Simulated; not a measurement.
# Cu(C2H4)Cl (C2H4ClCu): trial inputs and their diagnosis

2 inputs were typed for Cu(C2H4)Cl (C2H4ClCu). Each is run as it stands; the log then has to tell whether the result can be used.

Computed with an electronic-structure code, Gaussian basis. Level: the settings change from run to run.

## (1) The geometry

The structure was relaxed beforehand with PBE-D4/def2-SVP.

8 atoms, charge 0, spin multiplicity 1.

Atoms are counted from 1 here; the program's logs count them from 0.

Bond lengths: Cu1–C2 2.029 Å, Cu1–C3 2.029 Å, Cu1–Cl8 2.097 Å, C2–C3 1.390 Å, C2–H4 1.104 Å, C2–H5 1.104 Å, C3–H6 1.104 Å, C3–H7 1.104 Å. Angles: C2–Cu1–C3 40.0°, C2–Cu1–Cl8 160.0°, C3–Cu1–Cl8 159.9°, Cu1–C2–C3 70.0°, Cu1–C2–H4 106.2°, Cu1–C2–H5 106.2°, C3–C2–H4 121.2°, C3–C2–H5 121.2°, H4–C2–H5 116.1°, Cu1–C3–C2 70.0°, Cu1–C3–H6 106.2°, Cu1–C3–H7 106.2°, C2–C3–H6 121.2°, C2–C3–H7 121.2°, H6–C3–H7 116.1°.

## (2) Try 1

File in.yaml:

```yaml
crystal:
  periodic: [false, false, false]
  atoms:
    - {symbol: Cu, position_ang: [0.183608, 0.060825, -1.097849]}
    - {symbol: C, position_ang: [-0.078439, 0.727326, 0.684204]}
    - {symbol: C, position_ang: [0.004654, -0.667213, 0.593237]}
    - {symbol: H, position_ang: [0.000050, 1.671245, 0.625958]}
    - {symbol: H, position_ang: [-1.765288, 1.093260, 1.058676]}
    - {symbol: H, position_ang: [-0.192988, -1.420085, 1.098674]}
    - {symbol: H, position_ang: [1.408206, -0.460591, 0.943881]}
    - {symbol: Cl, position_ang: [-0.052361, 0.275277, -3.112410]}
basis:
  gaussian: {orbitals: cc-pVTZ-PP}
total_charge: -1
magnetization: {spin_polarized: true, initial_magnetization: 1}
hamiltonian: {xc: {name: B2GP-PLYP}}
scf: {lower_state_search: off}
output: {forces: true}
```

Run with:

```sh
$ dft run in.yaml --threads 4 --pin off --events-out ev --progress --plain --max-ram 3916MiB
```

What it wrote:

```text
Functional definition: B2GP-PLYP
  name "B2GP-PLYP"
  cite "Karton, Tarnopolsky, Lamère, Schatz & Martin, J. Phys. Chem. A 112, 12868 (2008) doi:10.1021/jp801805p"
  cite "Becke, Phys. Rev. A 38, 3098 (1988) doi:10.1103/PhysRevA.38.3098"
  cite "Lee, Yang & Parr, Phys. Rev. B 37, 785 (1988) doi:10.1103/PhysRevB.37.785"
  parameter a = 0.65
  parameter c = 0.36
  exchange = (1 - a)*b88_x + a*exact_x
  correlation = (1 - c)*lyp_c + c*(mp2_os + mp2_ss)
these checks for a lower state are left out or cut short: starts, cluster_reference, orbital_swaps, neighbouring_geometries, increment
Error: <dir> the basis set cc-pVTZ-PP has no functions for C
```

Run time: 0.05 s. Hardware: 4 threads of Arm Neoverse V2, shared host.

**Diagnosis.** The program refused the input. The basis set is misnamed or doesn't suit the job. It also asks for charge -1 and multiplicity 2, another species or state than the molecule above. Its coordinates are also moved off the relaxed structure (shortest distance 0.93 Å, against 1.10 Å), and have to be restored too. Fix: name an orbital basis set that the library holds for every element here, and set charge and spin to those of the species named.

## (3) Try 2

File in.yaml:

```yaml
crystal:
  periodic: [false, false, false]
  atoms:
    - {symbol: Cu, position_ang: [-0.005821, 0.005405, -1.227389]}
    - {symbol: C, position_ang: [-0.392000, 0.569084, 0.683597]}
    - {symbol: C, position_ang: [0.397911, -0.574306, 0.674907]}
    - {symbol: H, position_ang: [0.054378, 1.571192, 0.805042]}
    - {symbol: H, position_ang: [-1.486937, 0.506347, 0.807677]}
    - {symbol: H, position_ang: [-0.047324, -1.577469, 0.791778]}
    - {symbol: H, position_ang: [1.493981, -0.512634, 0.789171]}
    - {symbol: Cl, position_ang: [0.294179, 0.005405, -1.227389]}
basis:
  gaussian: {orbitals: def2-SVPD, point_charges: [{charge: 2.00, position_ang: [4.173, 0.861, -0.962]}]}
hamiltonian: {xc: {name: wB97}}
scf: {omitted_lower_state_checks: [starts]}
output: {forces: true}
```

Launched as before.

What it wrote (excerpt; [...] marks lines left out):

```text
Functional definition: wB97
  name "wB97"
  cite "Chai & Head-Gordon, J. Chem. Phys. 128, 084106 (2008) doi:10.1063/1.2834918"
  cite "Becke, J. Chem. Phys. 107, 8554 (1997) doi:10.1063/1.475007"
[...]
  # The coefficients of nought are those of the uniform gas.
[...]
      + integral(e_c_pw_opposite_spin*poly(b97_u_opposite, 1, cos1, cos2, cos3, cos4))
[...]
1270 factors; their error is unknown
470 factors; integrals over basis functions are off by at most 1.4e-5 eV
[...]
a density is far from that of the atoms, so the factors are made again for it
1473 factors; integrals over basis functions are off by at most 9.5e-4 eV
475 factors; integrals over basis functions are off by at most 6.6e-6 eV
[...]
mean field -55109.45538174 eV, -2025.2351307484 hartree, gradient 4.4e-5 eV, S^2 0.000000; 0 other end points of the search recorded, 0 dependent functions left out
[...]
reference -55109.45536966 eV, -2025.2351303044 hartree; 31, 31 occupied and 102, 102 virtual orbitals, 1473 factors
Total energy: -55109.45536966 eV, -2025.2351303044 hartree
Atom 0 at    -0.005821     0.005405    -1.227389 Å, force -34749.560735     2.245988    -4.461072 eV/Å
Atom 1 at    -0.392000     0.569084     0.683597 Å, force    -0.014826    -1.565238     3.883794 eV/Å
Atom 2 at     0.397911    -0.574306     0.674907 Å, force     0.094691     0.165577     8.865317 eV/Å
Atom 3 at     0.054378     1.571192     0.805042 Å, force     0.533091    -0.162225    -0.782323 eV/Å
Atom 4 at    -1.486937     0.506347     0.807677 Å, force     0.110129    -0.224244    -0.108561 eV/Å
Atom 5 at    -0.047324    -1.577469     0.791778 Å, force     0.010442     0.199549    -0.320007 eV/Å
Atom 6 at     1.493981    -0.512634     0.789171 Å, force    -0.216823     0.372559    -1.509877 eV/Å
Atom 7 at     0.294179     0.005405    -1.227389 Å, force 34754.176885     0.180727    -5.930626 eV/Å
Dipole moment:    -3.624198    -0.675202     0.513892 e Å
Checks for a lower state left out: starts
```

It took 13 s on 4 threads of Arm Neoverse V2, shared host.

Diagnosis: It ended without an error, which proves nothing about the input. One atom was put on top of another. The shortest distance is 0.30 Å (Cu1–Cl8), against 1.10 Å in the relaxed molecule. Its energy is no property of the relaxed molecule. Cure: restore the atom's position, and remove the point charge.

## (4) How the tries ended

| try | level | ended | cause | time |
| --- | --- | --- | --- | --- |
| 1 | B2GP-PLYP/cc-pVTZ-PP | refused | the basis set is misnamed or doesn't suit the job | 0.05 s |
| 2 | wB97/def2-SVPD | converged | one atom was put on top of another | 13 s |

In words: 1 refused, 1 converged. A refusal costs next to no computing time. The dangerous case is the input that converges on a wrong geometry, charge, spin, basis or grid: often only a look at the input shows it.
